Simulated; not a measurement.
# Al2CdS4: a jump into a vacancy on the S sites, part 2 of 3

Aim: for Al2CdS4, estimate the barrier for vacancy migration on the S sites.

DFT PBE, scalar-relativistic, plane waves, PAW. Earlier steps stand in the parts before.

## Step 4: The atom set half-way, relaxed in that symmetry

input.yaml reads:

```yaml
crystal:
  lattice:
    - [2.8175422619, -2.8175422619, -5.1369389462]
    - [-5.6350845237, -5.6350845237, 0.0]
    - [-2.8175422619, 8.4526267856, -5.1369389462]
  atoms:
    - { symbol: Al, position: [0.1666666667, 0.4166666667, 0.3333333333] }
    - { symbol: Al, position: [0.8333333333, 0.0833333333, 0.6666666667] }
    - { symbol: Al, position: [0.5, 0.75, 1.0] }
    - { symbol: Al, position: [0.0, 0.0, 0.0] }
    - { symbol: Al, position: [0.6666666667, 0.6666666667, 0.3333333333] }
    - { symbol: Al, position: [0.3333333333, 0.3333333333, 0.6666666667] }
    - { symbol: Cd, position: [0.6666666667, 0.1666666667, 0.3333333333] }
    - { symbol: Cd, position: [0.3333333333, 0.8333333333, 0.6666666667] }
    - { symbol: Cd, position: [0.0, 0.5, 0.0] }
    - { symbol: S, position: [0.4828262396, 0.3966101747, 0.249525156] }
    - { symbol: S, position: [0.1494929063, 0.0632768414, 0.5828584894] }
    - { symbol: S, position: [0.8161595729, 0.729943508, 0.9161918227] }
    - { symbol: S, position: [0.9972006718, 0.62711193, 0.2704479326] }
    - { symbol: S, position: [0.6638673385, 0.2937785967, 0.6037812659] }
    - { symbol: S, position: [0.3305340051, 0.9604452634, 0.9371145993] }
    - { symbol: S, position: [0.8269756212, 0.1808402905, 0.9053757744] }
    - { symbol: S, position: [0.4936422879, 0.8475069572, 0.2387091077] }
    - { symbol: S, position: [0.0933198776, 0.321472281, 0.4066801224] }
    - { symbol: S, position: [0.6929974674, 0.7954376047, 0.574651137] }
    - { symbol: S, position: [0.359664134, 0.4621042714, 0.9079844703] }
total_charge: 2
basis:
  ecutwfc: 420
kpoints:
  mp_grid: { grid: [4, 4, 4] }
hamiltonian:
  xc: pbe
scf:
  occupations: { method: gaussian, width: 0.05 }
output:
  forces: true
  stress: true
  eigenvalues: true
  write_density: true
  write_potential: true
  elf: true
  volumetric_format: npy
relax:
  adjacent_minimum: "off"
  f_tol: 0.02
  max_steps: 60
  escape_saddle: false
```

The run is started by

```bash
> dft run input.yaml --threads 4 --pin off --max-ram 9216MiB --backend cpu --events-out ev --progress --plain --runs-dir out
```

The log of the run:

```text
Warning: output.stress: scf.convergence.dr2_threshold = 1e-7 eV (the SCF's general default) is looser than the 2e-9 eV advised for a printed stress (1e-10 eV for each atom of the cell: 20). What an SCF threshold leaves in a stress goes as its square root, and in the free energy as the threshold itself, and one threshold admits the most on a small cell: of the crystals measured, under no hybrid functional and no lock of the moments, on runs that ended without the residual-converged pass, on stresses that held no estimate of that error, the worst erred by over 100 MPa in a component at 1e-7 eV an atom and by under 5 at 1e-10. Every solve of this run answers to scf.convergence.dr2_threshold, and the tensor of one is reported: a single SCF on the reported geometry and on this run's grids (its basis.xc_grid and basis.ecutrho_ratio typed), with scf.convergence.dr2_threshold at 2e-9 eV or tighter, prints it and tightens no other solve. Else set scf.convergence.dr2_threshold to 2e-9 eV or tighter. The threshold is an SCF's pass mark: one that does not reach it within its budget of iterations ends unconverged, or closes short of it on a stop that the run arms, and scf.convergence.dr2_threshold's page says what that costs each kind of run
Warning: RAYON_NUM_THREADS=4 ignored (pool sized by the plan → 4); use --threads N
Engine: dft, x86_64-unknown-linux-gnu
Pseudopotentials: kind: paw
Pseudopotential: Al, paw, valence charge 3, recommended cutoff 420 eV (normal), Al.paw
Pseudopotential: Cd, paw, valence charge 20, recommended cutoff 420 eV (normal), Cd.paw
Pseudopotential: S, paw, valence charge 6, recommended cutoff 420 eV (normal), S.paw
Functional definition: PBE
  parameter kappa = 0.804
  parameter beta = 0.06672455060314922
  exchange = pbe_x(kappa = kappa, mu = beta*pi^2/3)
  correlation = pbe_c(beta = beta)
Crystal: 20 atoms, lattice volume = 489.358 Å³
Basis set: ecut = 420 eV, 9571 PW (Γ), exchange–correlation on 90×108×144 points (8 copies of the dense FFT grid, shifted against one another)
Bands: 91, of which v1, the nominal top of the filled ones, is band 71 counted from 1 (70 counted from 0)
Symmetry: 1 space group operations
Space group: P1 (ITA 1), of the structure as read, at distance tolerance 7.9e-5 Å
k-points: 36 of 64 (time reversal used)
Non-local potential: Al, projectors of the file, l = 0: 2, l = 1: 2, l = 2: 1
Non-local potential: Cd, projectors of the file, l = 0: 3, l = 1: 2, l = 2: 2, l = 3: 1
Non-local potential: S, projectors of the file, l = 0: 2, l = 1: 2, l = 2: 2
PAW form: soft (Blöchl's): semilocal exchange-correlation on the pseudo side does not see the compensation charge
PAW one-centre angular grid: Al, 110 points (default); XC on 64 Gauss nodes
PAW one-centre angular grid: Cd, 590 points (default); XC on 64 Gauss nodes
PAW one-centre angular grid: S, 110 points (default); XC on 64 Gauss nodes
Initial density: superposition of atomic densities (neutral atoms scaled as one to the charged cell's electrons: chi_scale 0, normalization atom), corrected by the library's trained network
Initial wavefunctions: pseudopotential atomic-orbital guess
Functional: x = pbe(κ = 0.804, μ = 0.2195149727645171), c = pbe(β = 0.06672455060314922)
SCF iter   1: F=—  HF=-37924.399669 eV  |F-HF|=—  |Δ(HF+E_count)|=         —  Δρ=3.87e-2  dr2=9.96e0  ethr=1.77e-3  ⟨swp⟩=8.7  Hψ=15674  notcnv=0  defer=296
preconditioner: auto → Resta (q_TF=auto, 2.220 Å⁻¹)  ε∞=3.9  [insulator: Δε(μ)=1.087 eV  Ē_g=10.717 eV  σ=0.050 eV  W_gap=1.00  n_scr=90 (ndim 8)  ℏωp=18.2 eV  f_vac=0.031  D(μ)=0.00/eV (n_scr^D=0)  ε∞_Penn≈3.9]
SCF iter   2: F=—  HF=-37921.088386 eV  |F-HF|=—  |Δ(HF+E_count)|=    3.31e0  Δρ=7.90e-3  dr2=9.64e-1  ethr=1.77e-3  ⟨swp⟩=3.0  Hψ=6641  notcnv=0  defer=568
SCF iter   3: F=—  HF=-37920.808434 eV  |F-HF|=—  |Δ(HF+E_count)|=   2.80e-1  Δρ=3.78e-3  dr2=1.69e-1  ethr=6.79e-4  ⟨swp⟩=3.1  Hψ=4206  notcnv=0  defer=568
SCF iter   4: F=—  HF=-37920.774388 eV  |F-HF|=—  |Δ(HF+E_count)|=   3.40e-2  Δρ=1.00e-3  dr2=9.84e-3  ethr=1.19e-4  ⟨swp⟩=3.0  Hψ=5821  notcnv=0  defer=573
SCF iter   5: F=—  HF=-37920.777523 eV  |F-HF|=—  |Δ(HF+E_count)|=   3.13e-3  Δρ=3.57e-4  dr2=1.14e-3  ethr=6.93e-6  ⟨swp⟩=2.0  Hψ=4876  notcnv=0  defer=573
SCF iter   6: F=—  HF=-37920.778360 eV  |F-HF|=—  |Δ(HF+E_count)|=   8.38e-4  Δρ=1.30e-4  dr2=1.22e-4  ethr=8.02e-7  ⟨swp⟩=2.0  Hψ=4843  notcnv=0  defer=573
SCF iter   7: F=—  HF=-37920.778493 eV  |F-HF|=—  |Δ(HF+E_count)|=   1.32e-4  Δρ=5.00e-5  dr2=1.84e-5  ethr=8.58e-8  ⟨swp⟩=2.0  Hψ=4935  notcnv=0  defer=573
SCF iter   8: F=-37920.778507 eV  HF=-37920.778505 eV  |F-HF|=2.09e-6  |Δ(HF+E_count)|=   1.23e-5  Δρ=1.81e-5  dr2=2.00e-6  ethr=7.04e-9  ⟨swp⟩=21.9  Hψ=37413  notcnv=0
SCF 1 converged in 8 iterations: F = -37920.778507 eV  dr2 = 2.00e-6
relax step   1: F+E_penalty+E_count = -37920.77850696 eV  Δ(F+E_penalty+E_count) = +0.000e0 eV  max|allowed force component| = 6.862e1 eV/Å  Δτ_max = 0.0000 Å  (8 SCF iters, dr2 threshold 1.00e-5 eV, accepted)
[... from here on, the SCF cycles and remarks between the steps are left out ...]
relax step   2: F+E_penalty+E_count = -37934.01431676 eV  Δ(F+E_penalty+E_count) = -1.324e1 eV  max|allowed force component| = 1.636e1 eV/Å  Δτ_max = 0.1906 Å  (6 SCF iters, dr2 threshold 1.00e-4 eV, accepted)
relax step   3: F+E_penalty+E_count = -37936.79098282 eV  Δ(F+E_penalty+E_count) = -2.777e0 eV  max|allowed force component| = 5.285e0 eV/Å  Δτ_max = 0.1942 Å  (7 SCF iters, dr2 threshold 1.00e-4 eV, accepted)
relax step   4: F+E_penalty+E_count = -37937.69326125 eV  Δ(F+E_penalty+E_count) = -9.023e-1 eV  max|allowed force component| = 1.072e0 eV/Å  Δτ_max = 0.1948 Å  (6 SCF iters, dr2 threshold 1.00e-4 eV, accepted)
relax step   5: F+E_penalty+E_count = -37938.00386010 eV  Δ(F+E_penalty+E_count) = -3.106e-1 eV  max|allowed force component| = 4.534e-1 eV/Å  Δτ_max = 0.2000 Å  (6 SCF iters, dr2 threshold 7.19e-5 eV, accepted)
relax step   6: F+E_penalty+E_count = -37938.15149478 eV  Δ(F+E_penalty+E_count) = -1.476e-1 eV  max|allowed force component| = 2.516e-1 eV/Å  Δτ_max = 0.1933 Å  (6 SCF iters, dr2 threshold 1.29e-5 eV, accepted)
relax step   7: F+E_penalty+E_count = -37938.23189863 eV  Δ(F+E_penalty+E_count) = -8.040e-2 eV  max|allowed force component| = 3.934e-1 eV/Å  Δτ_max = 0.1951 Å  (6 SCF iters, dr2 threshold 1.13e-5 eV, accepted)
relax step   8: F+E_penalty+E_count = -37938.30670508 eV  Δ(F+E_penalty+E_count) = -7.481e-2 eV  max|allowed force component| = 3.747e-1 eV/Å  Δτ_max = 0.1951 Å  (5 SCF iters, dr2 threshold 4.77e-5 eV, accepted)
relax step   9: F+E_penalty+E_count = -37938.40087303 eV  Δ(F+E_penalty+E_count) = -9.417e-2 eV  max|allowed force component| = 3.513e-1 eV/Å  Δτ_max = 0.1953 Å  (5 SCF iters, dr2 threshold 1.00e-4 eV, accepted)
relax step  10: F+E_penalty+E_count = -37938.51903116 eV  Δ(F+E_penalty+E_count) = -1.182e-1 eV  max|allowed force component| = 3.840e-1 eV/Å  Δτ_max = 0.1953 Å  (5 SCF iters, dr2 threshold 1.00e-4 eV, accepted)
relax step  11: F+E_penalty+E_count = -37938.66275540 eV  Δ(F+E_penalty+E_count) = -1.437e-1 eV  max|allowed force component| = 3.696e-1 eV/Å  Δτ_max = 0.1954 Å  (5 SCF iters, dr2 threshold 1.00e-4 eV, accepted)
relax step  12: F+E_penalty+E_count = -37938.82567394 eV  Δ(F+E_penalty+E_count) = -1.629e-1 eV  max|allowed force component| = 1.551e-1 eV/Å  Δτ_max = 0.1957 Å  (5 SCF iters, dr2 threshold 1.00e-4 eV, accepted)
relax step  13: F+E_penalty+E_count = -37938.90366552 eV  Δ(F+E_penalty+E_count) = -7.799e-2 eV  max|allowed force component| = 1.771e-1 eV/Å  Δτ_max = 0.2000 Å  (7 SCF iters, dr2 threshold 4.24e-6 eV, accepted)
relax step  14: F+E_penalty+E_count = -37938.92893647 eV  Δ(F+E_penalty+E_count) = -2.527e-2 eV  max|allowed force component| = 2.248e-1 eV/Å  Δτ_max = 0.1909 Å  (7 SCF iters, dr2 threshold 5.53e-6 eV, accepted)
relax step  15: F+E_penalty+E_count = -37938.95477413 eV  Δ(F+E_penalty+E_count) = -2.584e-2 eV  max|allowed force component| = 1.073e-1 eV/Å  Δτ_max = 0.0612 Å  (5 SCF iters, dr2 threshold 5.05e-5 eV, accepted)
relax step  16: F+E_penalty+E_count = -37938.95780031 eV  Δ(F+E_penalty+E_count) = -3.026e-3 eV  max|allowed force component| = 3.401e-2 eV/Å  Δτ_max = 0.0325 Å  (5 SCF iters, dr2 threshold 2.62e-6 eV, accepted)
relax step  17: F+E_penalty+E_count = -37938.95827956 eV  Δ(F+E_penalty+E_count) = -4.793e-4 eV  max|allowed force component| = 5.385e-2 eV/Å  Δτ_max = 0.0300 Å  (7 SCF iters, accepted)
relax step  18: F+E_penalty+E_count = -37938.95928175 eV  Δ(F+E_penalty+E_count) = -1.002e-3 eV  max|allowed force component| = 1.285e-2 eV/Å  Δτ_max = 0.0170 Å  (6 SCF iters, accepted)
SCF converged after 6 iterations
Free energy (F): -37938.959282 eV
Harris-Foulkes:  -37938.959282 eV  (|F-HF|=1.46e-8)
Internal energy: -37938.959282 eV  (E = F + TS)
E sigma→0 (E₀):  -37938.959282 eV
Fermi energy:    4.820517 eV
--- Per-component energies (eV) ---
  E_band       = -1802.785083
  E_kinetic    = 2806.380943
  E_local      = -16486.305673  (includes V_loc(G=0)·N_el)
  E_nonlocal   = 471.619916
  E_hartree    = 7439.480762
  E_xc         = -1818.887742
  E_vxc        = -1776.491679  (∫ρ·V_xc dr)
  E_paw        = -21657.052359  (= ΣΔE_a)
  E_vpaw       = -1696.960431  (= ΣTr[D̂ρ^β])
  E_aug_tail   = 0.000046  (compensation charges beyond the density's cutoff)
  E_ewald      = -8694.195175
  E_smearing   = -0.000000  (= −TS)
  E_closure    = -0.000000  (closes the sum)
  E_deformation_potential = 21.454049  (in the stress; not in F)
  Σ components = -37938.959282   (vs F -37938.959282, Δ=0.00e0)
--- Forces (eV/Å), atoms counted from 1 ---
  atom   1  Al    -0.01285406     0.01131784    -0.00522689
  atom   2  Al    -0.00779322    -0.00713443     0.00064211
  atom   3  Al     0.00270184     0.00051674     0.00625752
  atom   4  Al    -0.00542620     0.00116626    -0.00037231
  atom   5  Al    -0.01181027    -0.00245492    -0.00468091
  atom   6  Al    -0.00178581    -0.00188831     0.00214869
  atom   7  Cd    -0.00548711     0.00558282    -0.00482975
  atom   8  Cd     0.00083132    -0.00099179     0.00498447
  atom   9  Cd     0.00240238    -0.00776932    -0.00504880
  atom  10  S      0.00888579     0.00239435     0.00377092
  atom  11  S      0.00156267     0.00499256    -0.00021678
  atom  12  S      0.00180459    -0.00075871     0.00214697
  atom  13  S      0.00755920    -0.00252986     0.00390725
  atom  14  S      0.00440426    -0.00053013    -0.00131274
  atom  15  S     -0.00055735     0.00365119    -0.00165873
  atom  16  S      0.00513618    -0.00007542     0.00001380
  atom  17  S      0.00027388    -0.00198347    -0.00188414
  atom  18  S      0.00786179    -0.00514572    -0.00326964
  atom  19  S      0.00454013     0.00050267     0.00485611
  atom  20  S     -0.00232207     0.00111200    -0.00030335
  max |Σ_I F_I| component: 7.62e-5 eV/Å
--- Stress (GPa, compression-positive) ---
        1.409260      -0.576717       0.430935
       -0.576731       1.109207       0.061253
        0.430951       0.061251       1.457234
  P = ⅓ Tr σ = 1.3252 GPa (13.252 kbar)
--- Band table (eV; the first three rows and the last of 36) ---
  k-point 0: bands = ["-97.5222", "-97.2395", "-97.1436", "-58.6767", "-58.5610", "-58.5461", "-58.3389", "-58.3073", "-58.2915", "-58.2402", "-58.2089", "-58.2076", "-8.7813", "-8.3605", "-8.1736", "-7.9374", "-7.8446", "-7.7982", "-7.7142", "-7.5982", "-7.5534", "-7.5026", "-7.3845", "-3.5524", "-3.5152", "-3.4963", "-3.4737", "-3.4681", "-3.3130", "-3.2670", "-3.2318", "-3.1973", "-3.1959", "-3.1734", "-3.1712", "-3.1484", "-3.1124", "-3.0849", "-1.3488", "-1.1940", "-0.9897", "-0.6147", "-0.3696", "-0.1551", "0.0498", "0.1276", "0.7110", "0.8007", "0.9106", "1.0298", "1.3830", "1.4451", "1.4637", "1.6508", "1.9355", "2.0038", "2.0996", "2.2717", "2.3597", "2.4475", "2.4997", "2.6685", "2.8337", "3.0265", "3.1353", "3.2507", "3.2631", "3.3664", "3.4334", "3.5116", "3.5685", "5.9979", "6.7914", "7.2250", "7.4027", "7.5712", "7.9135", "8.0143", "8.2074", "8.4434", "8.4917", "8.6972", "9.1748", "9.4593", "9.4951", "9.5998", "9.7851", "9.9221", "10.0696", "10.2285", "10.3722"]
[... 3 lines left out ...]
--- Relaxed structure (18 steps of the walk, 18 accepted, 0 SCFs on fresh bases) ---
  F+E_penalty+E_count = -37938.95928175 eV   max|allowed force component| = 1.285e-2 eV/Å
  atoms:
    - { symbol: Al, position: [0.2071716418881689, 0.49282596801489476, 0.3634659861967089] }
    - { symbol: Al, position: [0.8334199690356134, 0.07869104798120483, 0.6511797771366741] }
    - { symbol: Al, position: [0.4902158934711478, 0.7311825387950828, 0.9898171904892359] }
    - { symbol: Al, position: [-0.011863209529460246, -0.07136594283295275, -0.08484145997191651] }
    - { symbol: Al, position: [0.6705439481846153, 0.656352315182963, 0.32913573228058923] }
    - { symbol: Al, position: [0.3354560446946526, 0.3304595139497074, 0.6643715183945592] }
    - { symbol: Cd, position: [0.5793636026186375, 0.14997673255909982, 0.3444289068936447] }
    - { symbol: Cd, position: [0.3476766123671314, 0.8494688023785749, 0.6659334051437324] }
    - { symbol: Cd, position: [0.01055100227877641, 0.4631129921615827, -0.011869993918124759] }
    - { symbol: S, position: [0.4777563982819181, 0.38338108363884504, 0.24141717732244194] }
    - { symbol: S, position: [0.15113140185770174, 0.0603469013313217, 0.5679496148589944] }
    - { symbol: S, position: [0.8097405057052767, 0.6928638289244107, 0.9086948207342798] }
    - { symbol: S, position: [0.9924166184125666, 0.6202740604925867, 0.25581961349509674] }
    - { symbol: S, position: [0.6678823676046715, 0.3018683054355601, 0.6019851798465541] }
    - { symbol: S, position: [0.3295214521460599, 0.955284052126158, 0.935454420655622] }
    - { symbol: S, position: [0.81376790950444, 0.15512412595588743, 0.8900209102817923] }
    - { symbol: S, position: [0.48206526878486994, 0.8249312115249806, 0.22860757817176142] }
    - { symbol: S, position: [0.15587041386438955, 0.5240865662173302, 0.5795656685893594] }
    - { symbol: S, position: [0.6992614015304226, 0.788464857397019, 0.5684767641468672] }
    - { symbol: S, position: [0.36473087959840056, 0.4411987577657436, 0.9037070669521283] }
```

It took 7.7 min on 4 threads of INTEL XEON PLATINUM 8581C at 2.30GHz (Emerald Rapids), shared host; peak memory 2.1 GiB.

The steps of the relaxation:

```csv
step,E - E(step 1) (eV/cell),largest force component (eV/Å)
1,0.0000,68.6187
2,-13.2358,16.3639
3,-16.0125,5.2854
4,-16.9148,1.0722
5,-17.2254,0.4534
6,-17.3730,0.2516
7,-17.4534,0.3934
8,-17.5282,0.3747
9,-17.6224,0.3513
10,-17.7405,0.3840
11,-17.8842,0.3696
12,-18.0472,0.1551
13,-18.1252,0.1771
14,-18.1504,0.2248
15,-18.1763,0.1073
16,-18.1793,0.0340
17,-18.1798,0.0538
18,-18.1808,0.0129
```

Step 1 is the start.

Density in a lattice plane of the grid's cell (edges 7.97 and 10.28 Å, at 0.348 of the third edge), which holds Al and Cd and S.

Ten even steps from '0' (0.02 e/Å³) to '9' (21.50 e/Å³):
```
000000000000000000
000000000000000000
000000000000000000
000000000000000000
000000000000000000
000000000000001561
000000000000003950
000000000000001200
000000000000000000
000000000000000000
000000000000000000
000000000000000000
000000000000000000
000000000000000000
000000000000000000
000000000000000000
000000000000000000
000000000000000000
000000000000000000
000000000000000000
```
Columns run along the first of these edges and rows up along the second, over one cell in 18 and 20 even steps from the bottom left corner. Atoms in the plane (fractional): Al at (0.33, 0.66), Cd at (0.85, 0.67), S at (0.96, 0.94), S at (0.44, 0.90).

ELF in the same plane.

Values, 12 rows by 10 columns:
```
0.71 0.79 0.02 0.81 0.57 0.52 0.82 0.27 0.83 0.48
0.63 0.08 0.08 0.79 0.84 0.79 0.33 0.12 0.62 0.80
0.16 0.06 0.09 0.63 0.83 0.28 0.05 0.06 0.17 0.34
0.15 0.42 0.49 0.08 0.04 0.58 0.49 0.14 0.66 0.66
0.44 0.54 0.42 0.11 0.56 0.69 0.54 0.14 0.39 0.19
0.38 0.23 0.09 0.09 0.29 0.50 0.34 0.11 0.10 0.12
0.02 0.03 0.05 0.04 0.20 0.29 0.23 0.04 0.01 0.02
0.23 0.10 0.09 0.35 0.83 0.83 0.25 0.04 0.48 0.66
0.32 0.07 0.17 0.74 0.87 0.66 0.05 0.51 0.92 0.88
0.04 0.02 0.25 0.83 0.83 0.20 0.03 0.70 0.86 0.56
0.49 0.43 0.03 0.27 0.05 0.08 0.06 0.29 0.38 0.13
0.83 0.90 0.07 0.08 0.80 0.79 0.69 0.22 0.60 0.85
```
Columns run along the first of these edges and rows up along the second, over one cell in 10 and 12 even steps from the bottom left corner. Atoms in the plane (fractional): Al at (0.33, 0.66), Cd at (0.85, 0.67), S at (0.96, 0.94), S at (0.44, 0.90).

Both are smooth fields of the valence electrons: close to the nuclei they are not physical.

Maxima of ELF outside the ion cores: 0.94 beside S, off the lines to its neighbours, 0.8 Å from S; 0.92 on the S–Al line, 1.1 Å from S; 0.91 on the Al–S line, 1.1 Å from Al.

## Step 5: Relaxing the state after the jump

input.yaml, as its differences from that of step 4:

```diff
@@ -23,3 +23,3 @@
     - { symbol: S, position: [0.4936422879, 0.8475069572, 0.2387091077] }
-    - { symbol: S, position: [0.0933198776, 0.321472281, 0.4066801224] }
+    - { symbol: S, position: [0.0263308007, 0.1287709381, 0.2413178037] }
     - { symbol: S, position: [0.6929974674, 0.7954376047, 0.574651137] }
@@ -39,6 +39,2 @@
   eigenvalues: true
-  write_density: true
-  write_potential: true
-  elf: true
-  volumetric_format: npy
 relax:
@@ -46,3 +42,2 @@
   f_tol: 0.02
-  max_steps: 60
-  escape_saddle: false
+  max_steps: 50
```

The run is started by

```bash
> dft run input.yaml --threads 4 --pin off --max-ram 9216MiB --backend cpu --events-out ev --progress --plain --runs-dir out
```

The log of the run, shortened:

```text
Warning: output.stress: scf.convergence.dr2_threshold = 1e-7 eV (the SCF's general default) is looser than the 2e-9 eV advised for a printed stress (1e-10 eV for each atom of the cell: 20). What an SCF threshold leaves in a stress goes as its square root, and in the free energy as the [...]
Warning: RAYON_NUM_THREADS=4 ignored (pool sized by the plan → 4); use --threads N
[...]
Pseudopotentials: kind: paw
Pseudopotential: Al, paw, valence charge 3, recommended cutoff 420 eV (normal), Al.paw
Pseudopotential: Cd, paw, valence charge 20, recommended cutoff 420 eV (normal), Cd.paw
[...]
    - { symbol: S, position: [0.9866194333099602, 0.6399387915816794, 0.2627558828090476] }
    - { symbol: S, position: [0.6943173067210948, 0.30127650820226926, 0.6105735880274477] }
    - { symbol: S, position: [0.31013919154582337, 0.9587809700923254, 0.9423443770567916] }
    - { symbol: S, position: [0.8134799270302963, 0.17542182889710067, 0.8965465495762288] }
    - { symbol: S, position: [0.47139626454551764, 0.8527219287491252, 0.2463915782949496] }
    - { symbol: S, position: [0.01034405481380693, 0.1285605842481607, 0.23932045650069006] }
    - { symbol: S, position: [0.7227576274138944, 0.7874949203638748, 0.5728308733860714] }
    - { symbol: S, position: [0.3423586888444595, 0.46814064620310913, 0.9224694368620672] }
```

Wall time 3.8 min (4 threads of INTEL XEON PLATINUM 8581C at 2.30GHz (Emerald Rapids), shared host); peak memory 2.1 GiB.

Step by step:

```csv
step,energy from step 1 (eV/cell),largest force component (eV/Å)
1,0.0000,1.4967
2,-0.9853,0.9694
3,-1.4996,0.4456
4,-1.6840,0.1198
5,-1.7263,0.0662
6,-1.7243,0.2001
7,-1.7472,0.0338
8,-1.7520,0.0244
9,-1.7481,0.1172
10,-1.7528,0.0094
```

Step 1 is the start. Steps 6, 9 were tried and not accepted.

[end of part 2 of 3]
